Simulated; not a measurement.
Write the native input for the program that does the following.

```
Task                                : band structure
Functional                          : PBEsol
Potentials or basis                 : built-in PAW
Cutoff                              : 420 eV (not typed: the program's choice for these potentials)
k mesh                              : 9 × 9 × 9
Occupations                         : fermi-dirac, width 0.05 eV
Spin                                : spin-orbit coupling, no magnetisation
Path                                : [["G", "L", "B1"], ["B", "Z", "G", "X"], ["Q", "F", "P1", "Z"], ["L", "P"]]
Points for each segment of the path : 14
```

HfZrCN:

```xyz
4
Lattice="1.6376 0.9455 5.3616 -1.6376 0.9455 5.3616 0.0000 -1.8909 5.3616" Properties=species:S:1:pos:R:3 pbc="T T T"
Hf    0.0000    0.0000    0.0154
Zr    0.0000    0.0000    8.0215
N     0.0000    0.0000    4.0598
C     0.0000    0.0000   12.0305
```

The cell comes from a database or a generator and needn't be the stable form of this composition.

These files were run (other wordings do the same):

input.yaml

```yaml
crystal:
  lattice:
    - [1.6376071622, 0.9454729359, 5.3616252415]
    - [-1.6376071622, 0.9454729359, 5.3616252415]
    - [0.0, -1.8909458719, 5.3616252415]
  atoms:
    - { symbol: Hf, position: [0.000957, 0.000957, 0.000957] }
    - { symbol: Zr, position: [0.498701, 0.498701, 0.498701] }
    - { symbol: "N", position: [0.2524, 0.2524, 0.2524] }
    - { symbol: C, position: [0.747941, 0.747941, 0.747941] }
hamiltonian:
  xc: pbesol
  pseudopotentials: { kind: paw_fr }
magnetization:
  noncollinear: true
  spin_orbit: true
kpoints:
  mp_grid: { grid: [9, 9, 9] }
  band_path:
    path:
      - [[0.0, 0.0, 0.0], [0.5, 0.0, 0.0], [0.5, 0.1873973699, -0.1873973699]]
      - [[0.8126026301, 0.5, 0.1873973699], [0.5, 0.5, 0.5], [0.0, 0.0, 0.0], [0.3436986849, 0.0, -0.3436986849]]
      - [[0.6563013151, 0.3436986849, 0.0], [0.5, 0.5, 0.0], [0.6563013151, 0.6563013151, 0.1873973699], [0.5, 0.5, 0.5]]
      - [[0.5, 0.0, 0.0], [0.8126026301, 0.3436986849, 0.3436986849]]
    npoints: 14
scf:
  occupations: { method: fermi_dirac, width: 0.05 }
  n_extra_bands: 10
output:
  forces: true
  stress: true
  eigenvalues: true
  fatbands: false
```

Potentials or basis: built-in PAW.

The run is started by

```bash
$ dft run input.yaml --threads 2 --pin off --max-ram 5632MiB --backend cpu --events-out ev --progress --plain --runs-dir out
```

Results of the run:

The pressure is -7.8 GPa. The largest force is 0.205 eV/Å and the band gap on the k mesh is none (metal or under the smearing width).

Caveat: the pressure holds a Pulay correction of +0.3 GPa for the finite cutoff; the PAW data sets come from PBE, with cores solved anew for the run's functional, which leaves a small shift of forces and pressure.

It took 39 s on 2 threads of Intel(R) Xeon(R) Platinum 8488C (Sapphire Rapids), with other jobs on the host, peak memory 0.93 GiB.
